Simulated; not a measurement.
# CaMn2As2 (P-3m1): probes of nuclei, edges and cores, part 2 of 2

Aim: for CaMn2As2 (P-3m1) in the cell below, make these runs: field gradients and densities at the nuclei; the cell as listed in the source, atoms relaxed.

DFT PBE, scalar-relativistic, plane waves, PAW. Earlier steps stand in the parts before.

## 3. The cell as listed in the source

File input.yaml:

```yaml
crystal:
  lattice:
    - [4.0003377127, 0.0, 0.0]
    - [-2.0001688564, 3.4643940829, 0.0]
    - [0.0, 0.0, 6.995535]
  atoms:
    - { symbol: Ca, position: [0.0, 0.0, 1.9268e-06] }
    - { symbol: Mn, position: [0.3333333333, 0.6666666667, 0.6135939971], spin: 3.83 }
    - { symbol: Mn, position: [0.6666666667, 0.3333333333, 0.3864047469], spin: -3.83 }
    - { symbol: As, position: [0.6666666667, 0.3333333333, 0.7366835919] }
    - { symbol: As, position: [0.3333333333, 0.6666666667, 0.2633157374] }
basis:
  ecutwfc: 420
  ecutrho_ratio: 4
kpoints:
  mp_grid: { grid: [12, 12, 6] }
hamiltonian:
  xc: pbe
  pseudopotentials: { kind: paw, frozen_core: stored }
scf:
  occupations: { method: gaussian, width: 0.05 }
output:
  forces: true
  stress: true
  eigenvalues: true
  populations: true
  efg:
    contact_densities: true
    quadrupole_moments_barn: { As: 0.311, Ca: -0.0408, Mn: 0.33 }
magnetization:
  spin_polarized: true
relax:
  f_tol: 0.01
  max_steps: 40
```

The run is started by

```bash
dft run input.yaml --threads 1 --pin off --max-ram 2560MiB --backend cpu --events-out ev --progress --plain --runs-dir out
```

The log of the run:

```text
Warning: output.stress: scf.convergence.dr2_threshold = 1e-7 eV (the SCF's general default) is looser than the 5e-10 eV advised for a printed stress (1e-10 eV for each atom of the cell: 5). What an SCF threshold leaves in a stress goes as its square root, and in the free energy as the threshold itself, and one threshold admits the most on a small cell: of the crystals measured, under no hybrid functional and no lock of the moments, on runs that ended without the residual-converged pass, on stresses that held no estimate of that error, the worst erred by over 100 MPa in a component at 1e-7 eV an atom and by under 5 at 1e-10. Every solve of this run answers to scf.convergence.dr2_threshold, and the tensor of one is reported: a single SCF on the reported geometry and on this run's grids (its basis.xc_grid and basis.ecutrho_ratio typed), with scf.convergence.dr2_threshold at 5e-10 eV or tighter, prints it and tightens no other solve. Else set scf.convergence.dr2_threshold to 5e-10 eV or tighter. The threshold is an SCF's pass mark: one that does not reach it within its budget of iterations ends unconverged, or closes short of it on a stop that the run arms, and scf.convergence.dr2_threshold's page says what that costs each kind of run
Warning: RAYON_NUM_THREADS=1 ignored (pool sized by the plan → 1); use --threads N
Engine: dft, aarch64-unknown-linux-gnu
Pseudopotentials: kind: paw
Pseudopotential: Ca, paw, valence charge 10, recommended cutoff 420 eV (normal), Ca.paw
Pseudopotential: Mn, paw, valence charge 15, recommended cutoff 420 eV (normal), Mn.paw
Pseudopotential: As, paw, valence charge 15, recommended cutoff 420 eV (normal), As.paw
Functional definition: PBE
  parameter kappa = 0.804
  parameter beta = 0.06672455060314922
  exchange = pbe_x(kappa = kappa, mu = beta*pi^2/3)
  correlation = pbe_c(beta = beta)
Crystal: 5 atoms, lattice volume = 96.949 Å³
Basis set: ecut = 420 eV, 1919 PW (Γ), exchange–correlation on 54×54×96 points (8 copies of the dense FFT grid, shifted against one another)
Bands: 47, of which v1, the nominal top of the filled ones, is band 35 counted from 1 (34 counted from 0)
Symmetry: 6 space group operations
Space group: P3m1 (ITA 156), of the structure as read, at distance tolerance 4.6e-5 Å
Magnetic group: BNS 164.87 (UNI 1317), of the structure as read, at distance tolerance 4.6e-5 Å
k-points: 100 of 864 (time reversal used)
Non-local potential: Ca, projectors of the file, l = 0: 3, l = 1: 2, l = 2: 2
Non-local potential: Mn, projectors of the file, l = 0: 3, l = 1: 2, l = 2: 3, l = 3: 1
Non-local potential: As, projectors of the file, l = 0: 2, l = 1: 2, l = 2: 3, l = 3: 1
PAW form: soft (Blöchl's): semilocal exchange-correlation on the pseudo side does not see the compensation charge
PAW one-centre angular grid: Ca, 110 points (default); XC on 64 Gauss nodes
PAW one-centre angular grid: Mn, 590 points (default); XC on 64 Gauss nodes
PAW one-centre angular grid: As, 590 points (default); XC on 64 Gauss nodes
Initial density: superposition of atomic densities (chi_scale 0.1, normalization cell, long waves kept (reshape's long-wave potential 0.09 eV rms))
Starting moments: Σ|m| = 7.66 μB on 2 of 5 sites
Starting magnetic order: antiferromagnet; an inversion exchanges its spin sublattices: spin-degenerate at every k-point
Initial wavefunctions: pseudopotential atomic-orbital guess
Functional: x = pbe(κ = 0.804, μ = 0.2195149727645171), c = pbe(β = 0.06672455060314922)
SCF iter   1: F=—  HF=-19329.398351 eV  |F-HF|=—  |Δ(HF+E_count)|=         —  Δρ=2.68e-2 (↑2.68e-2 ↓2.68e-2)  dr2=5.18e0  dr2_m=6.96e-2  M=-0.000 μB ∫|m|=7.794 μB  β_m=0.30  ethr=3.10e-3  ⟨swp⟩=7.4  Hψ=39863  notcnv=0  defer=41
Mixer restart at iter 1: flushing history
preconditioner: auto → Kerker (q_TF=auto, 2.584 Å⁻¹)  [metal: Δε(μ)=0.017 eV  Ē_g=6.464 eV  σ=0.050 eV  W_gap=0.19  n_scr=34 (ndim 8)  ℏωp=19.2 eV  f_vac=0.000  D(μ)=3.22/eV (n_scr^D=22)]
spin=Collinear: Kerker preconditioning applied to the charge; magnetization (m = ρ↑ − ρ↓) channel mixes plain (no charge-response kernel on spin).
SCF iter   2: F=—  HF=-19329.280200 eV  |F-HF|=—  |Δ(HF+E_count)|=   1.18e-1  Δρ=1.86e-2 (↑1.86e-2 ↓1.86e-2)  dr2=2.47e0  dr2_m=2.92e-2  M=-0.000 μB ∫|m|=7.786 μB  β_m=0.59  ethr=3.10e-3  ⟨swp⟩=2.1  Hψ=12196  notcnv=0  defer=1202
SCF iter   3: F=—  HF=-19329.530782 eV  |F-HF|=—  |Δ(HF+E_count)|=   2.51e-1  Δρ=7.02e-3 (↑7.02e-3 ↓7.02e-3)  dr2=2.02e-1  dr2_m=1.55e-2  M=0.000 μB ∫|m|=7.708 μB  β_m=0.79  ethr=3.10e-3  ⟨swp⟩=2.6  Hψ=14197  notcnv=0  defer=1202
SCF iter   4: F=—  HF=-19329.561935 eV  |F-HF|=—  |Δ(HF+E_count)|=         —  Δρ=6.54e-3 (↑6.54e-3 ↓6.54e-3)  dr2=3.40e-2  dr2_m=3.03e-2  M=0.000 μB ∫|m|=7.520 μB  β_m=0.79  ethr=2.88e-4  ⟨swp⟩=4.0  Hψ=18440  notcnv=0  defer=1296
Mixer restart at iter 4: flushing history
SCF iter   5: F=—  HF=-19329.554372 eV  |F-HF|=—  |Δ(HF+E_count)|=   7.56e-3  Δρ=1.66e-3 (↑1.66e-3 ↓1.66e-3)  dr2=1.72e-2  dr2_m=3.89e-4  M=0.000 μB ∫|m|=7.527 μB  β_m=0.78  ethr=4.85e-5  ⟨swp⟩=2.2  Hψ=17173  notcnv=0  defer=1296
SCF iter   6: F=—  HF=-19329.551290 eV  |F-HF|=—  |Δ(HF+E_count)|=   3.08e-3  Δρ=2.02e-3 (↑2.02e-3 ↓2.02e-3)  dr2=9.64e-3  dr2_m=8.59e-4  M=-0.000 μB ∫|m|=7.519 μB  β_m=0.74  ethr=2.46e-5  ⟨swp⟩=2.4  Hψ=16859  notcnv=0  defer=1296
SCF iter   7: F=—  HF=-19329.551103 eV  |F-HF|=—  |Δ(HF+E_count)|=   1.86e-4  Δρ=7.62e-4 (↑7.58e-4 ↓7.62e-4)  dr2=1.50e-3  dr2_m=3.54e-4  M=0.000 μB ∫|m|=7.537 μB  β_m=0.87  ethr=1.38e-5  ⟨swp⟩=2.0  Hψ=17104  notcnv=0  defer=1296
SCF iter   8: F=—  HF=-19329.551211 eV  |F-HF|=—  |Δ(HF+E_count)|=   1.08e-4  Δρ=3.88e-4 (↑3.84e-4 ↓3.88e-4)  dr2=8.50e-4  dr2_m=1.26e-5  M=0.000 μB ∫|m|=7.535 μB  β_m=0.83  ethr=2.14e-6  ⟨swp⟩=2.0  Hψ=15596  notcnv=0  defer=1296
SCF iter   9: F=—  HF=-19329.551184 eV  |F-HF|=—  |Δ(HF+E_count)|=   2.70e-5  Δρ=1.71e-4 (↑1.71e-4 ↓1.65e-4)  dr2=1.11e-4  dr2_m=9.20e-6  M=0.000 μB ∫|m|=7.540 μB  β_m=0.91  ethr=1.21e-6  ⟨swp⟩=2.0  Hψ=14595  notcnv=0  defer=1296
SCF iter  10: F=—  HF=-19329.551211 eV  |F-HF|=—  |Δ(HF+E_count)|=   2.75e-5  Δρ=3.59e-5 (↑3.59e-5 ↓3.41e-5)  dr2=8.43e-6  dr2_m=5.52e-8  M=-0.000 μB ∫|m|=7.536 μB  β_m=0.91  ethr=1.58e-7  ⟨swp⟩=2.0  Hψ=11604  notcnv=0  defer=1296
SCF iter  11: F=—  HF=-19329.551212 eV  |F-HF|=—  |Δ(HF+E_count)|=   6.05e-7  Δρ=4.94e-5 (↑4.94e-5 ↓4.26e-5)  dr2=7.35e-6  dr2_m=2.37e-7  M=-0.000 μB ∫|m|=7.536 μB  β_m=0.91  ethr=1.20e-8  ⟨swp⟩=2.0  Hψ=16005  notcnv=0  defer=1296
SCF iter  12: F=—  HF=-19329.551212 eV  |F-HF|=—  |Δ(HF+E_count)|=   4.48e-7  Δρ=2.06e-5 (↑1.39e-5 ↓2.06e-5)  dr2=1.77e-6  dr2_m=1.62e-8  M=-0.000 μB ∫|m|=7.536 μB  β_m=0.95  ethr=1.05e-8  ⟨swp⟩=2.0  Hψ=11238  notcnv=0  defer=1296
SCF iter  13: F=-19329.551211 eV  HF=-19329.551212 eV  |F-HF|=1.42e-7  |Δ(HF+E_count)|=   1.26e-8  Δρ=5.38e-6 (↑4.98e-6 ↓5.38e-6)  dr2=1.63e-7  dr2_m=7.13e-10  M=0.000 μB ∫|m|=7.537 μB  ethr=2.52e-9  ⟨swp⟩=8.5  Hψ=41492  notcnv=0
SCF 1 converged in 13 iterations: F = -19329.551211 eV  dr2 = 1.63e-7
relax step   1: F+E_penalty+E_count = -19329.55121147 eV  Δ(F+E_penalty+E_count) = +0.000e0 eV  max|allowed force component| = 3.493e-1 eV/Å  Δτ_max = 0.0000 Å  (13 SCF iters, dr2 threshold 2.50e-6 eV, accepted)
[... 14 lines left out ...]
relax step   2: F+E_penalty+E_count = -19329.56327324 eV  Δ(F+E_penalty+E_count) = -1.206e-2 eV  max|allowed force component| = 1.605e-1 eV/Å  Δτ_max = 0.0227 Å  (7 SCF iters, dr2 threshold 7.62e-6 eV, accepted)
[... 10 lines left out ...]
relax step   3: F+E_penalty+E_count = -19329.56660311 eV  Δ(F+E_penalty+E_count) = -3.330e-3 eV  max|allowed force component| = 8.142e-3 eV/Å  Δτ_max = 0.0221 Å  (7 SCF iters, dr2 threshold 1.61e-6 eV, accepted)
[... 7 lines left out ...]
relax step   4: F+E_penalty+E_count = -19329.56660325 eV  Δ(F+E_penalty+E_count) = -1.333e-7 eV  max|allowed force component| = 8.050e-3 eV/Å  Δτ_max = 0.0000 Å  (3 SCF iters, accepted)
SCF converged after 3 iterations
Magnetization: 0.0000 μB (35.0000 up, 35.0000 down)
Absolute magnetization: 7.4568 μB (∫|ρ↑−ρ↓|, with the PAW one-centre terms)
Spin contamination: 3.5550 ħ² per cell (⟨S²⟩ above its minimum at these occupations)
Per-site moments (μB) at R_I (Å): [(3.487052565740716e-7, 1.2177826977474764), (3.2242628092757553, 0.9936245434953699), (-3.2242489013857667, 0.993626847334132), (-0.007328753566836196, 0.993626847334132), (0.007326677799871608, 0.9936245434953699)]
Free energy (F): -19329.566603 eV
Harris-Foulkes:  -19329.566603 eV  (|F-HF|=2.32e-8)
Internal energy: -19329.563733 eV  (E = F + TS)
E sigma→0 (E₀):  -19329.565168 eV
Entropy (-TS):   -0.002870 eV (-0.574 meV/atom)
Fermi energy:    11.553594 eV
--- Per-component energies (eV) ---
  E_band       = -1115.647583
  E_kinetic    = 1096.257196
  E_local      = -9389.315540  (includes V_loc(G=0)·N_el)
  E_nonlocal   = -784.288253
  E_hartree    = 4396.223430
  E_xc         = -524.106469
  E_vxc        = -622.250712  (∫ρ·V_xc dr)
  E_paw        = -7135.951815  (= ΣΔE_a)
  E_vpaw       = -208.505389  (= ΣTr[D̂ρ^β])
  E_aug_tail   = -0.000009  (compensation charges beyond the density's cutoff)
  E_ewald      = -6988.382274
  E_smearing   = -0.002870  (= −TS)
  E_closure    = -0.000000  (closes the sum)
  Σ components = -19329.566603   (vs F -19329.566603, Δ=0.00e0)
--- Forces (eV/Å), atoms counted from 1 ---
  atom   1  Ca     0.00000000     0.00000000    -0.00014640
  atom   2  Mn     0.00000000     0.00000000     0.00804955
  atom   3  Mn    -0.00000000    -0.00000000    -0.00794877
  atom   4  As     0.00000000    -0.00000000    -0.00187284
  atom   5  As    -0.00000000     0.00000000     0.00191819
  max |Σ_I F_I| component: 2.67e-7 eV/Å
--- Stress (GPa, compression-positive) ---
        5.148700      -0.000000      -0.000000
       -0.000000       5.148700      -0.000000
       -0.000000      -0.000000       1.998868
  P = ⅓ Tr σ = 4.0988 GPa (40.988 kbar)
--- PAW observables at the nuclei: V_zz in 10²¹ V/m², potentials from the cell's mean, atoms counted from 1 ---
  atom   1  Ca V_zz =    -0.394968   η = 0.0000   by run symmetry: allowed   C_q = +0.3897 MHz
            electrostatic potential = -2217.308483 V   contact ρ = 41253.651360 e/Å³   contact ρ_s (e/Å³): all electrons +0.000021, valence +0.000021
  atom   2  Mn V_zz =    -1.926535   η = 0.0000   by run symmetry: allowed   C_q = -15.3725 MHz
            electrostatic potential = -3030.313430 V   contact ρ = 87792.049068 e/Å³   contact ρ_s (e/Å³): all electrons -0.192171, valence +6.680195
  atom   3  Mn V_zz =    -1.926582   η = 0.0000   by run symmetry: allowed   C_q = -15.3729 MHz
            electrostatic potential = -3030.313442 V   contact ρ = 87792.048991 e/Å³   contact ρ_s (e/Å³): all electrons +0.192178, valence -6.680149
  atom   4  As V_zz =    -1.799110   η = 0.0000   by run symmetry: allowed   C_q = -13.5292 MHz
            electrostatic potential = -4517.116872 V   contact ρ = 235487.415866 e/Å³   contact ρ_s (e/Å³): all electrons +0.526604, valence +0.533305
  atom   5  As V_zz =    -1.799192   η = 0.0000   by run symmetry: allowed   C_q = -13.5298 MHz
            electrostatic potential = -4517.116868 V   contact ρ = 235487.415509 e/Å³   contact ρ_s (e/Å³): all electrons -0.526617, valence -0.533314
--- Band table (eV; the first three rows and the last of 200) ---
  k-point 0 ↑: bands = ["-69.6099", "-66.0053", "-38.4418", "-38.4418", "-38.2173", "-34.8818", "-34.8074", "-34.8074", "-29.4922", "-23.7502", "-23.7502", "-23.7438", "-23.7438", "-23.7436", "-23.7315", "-23.7294", "-23.7294", "-23.7280", "-23.7280", "-10.5777", "-10.5022", "-10.5022", "-0.6998", "0.3830", "6.2134", "7.6333", "7.6333", "7.8525", "8.4242", "8.4242", "9.6879", "9.6879", "10.9672", "11.7568", "11.7568", "12.5435", "12.5435", "13.2774", "13.5733", "14.2123", "14.2123", "14.3441", "14.6849", "14.6849", "15.7757", "15.8399", "15.8399"]
[... 3 lines left out ...]
--- Relaxed structure (4 steps of the walk, 4 accepted, 0 SCFs on fresh bases) ---
  F+E_penalty+E_count = -19329.56660325 eV   max|allowed force component| = 8.050e-3 eV/Å
  atoms:
    - { symbol: Ca, position: [-2.9009010110598995e-22, 9.810731319869227e-34, 3.4209644605083788e-6] }
    - { symbol: Mn, position: [0.3333333333333333, 0.6666666666666666, 0.607191483311047] }
    - { symbol: Mn, position: [0.6666666666666667, 0.3333333333333333, 0.39280640706897924] }
    - { symbol: As, position: [0.6666666666666667, 0.3333333333333333, 0.7371392361054508] }
    - { symbol: As, position: [0.3333333333333333, 0.6666666666666666, 0.26285945265006283] }
--- Löwdin populations: 5 sites ---
  site symbol       q [e]    m [muB]
     0     Ca      8.4070     0.0000
     1     Mn     14.3163     3.5583
     2     Mn     14.3164    -3.5583
     3     As     16.1146     0.0237
     4     As     16.1146    -0.0237
  spilling = 0.010446 (of n_electrons = 70.000000)
```

It took 12 min on 1 thread of Arm Neoverse N1, shared host; peak memory 0.9 GiB.

Relaxation path:

```csv
step,energy from step 1 (meV/atom),largest force component (eV/Å)
1,0.0,0.349
2,-2.4,0.160
3,-3.1,0.008
4,-3.1,0.008
```

Step 1 is the start.

Read off: volume 19.390 Å³/atom, pressure 4.10 GPa, a metal on this mesh, moments in the atoms' spheres Mn 3.22, -3.22 μB.

```csv
site,Vzz (10²¹ V/m²),η,isotope,CQ (MHz)
Ca1,-0.395,0.00,43Ca,0.39
Mn2,-1.927,0.00,55Mn,-15.37
Mn3,-1.927,0.00,55Mn,-15.37
As4,-1.799,0.00,75As,-13.53
As5,-1.799,0.00,75As,-13.53
```

## 4. Outcome

What follows sums up all 2 parts.

| quantity | value |
| --- | --- |
| largest field gradient | -2.26 × 10²¹ V/m² at Mn3 |
| largest field gradient (listed cell) | -1.93 × 10²¹ V/m² at Mn3 |
| pressure at the listed cell | 4.1 GPa |

What this shows: At the listed cell this level shows 4.1 GPa: it wants a larger volume, 20.80 against 19.39 Å³/atom.
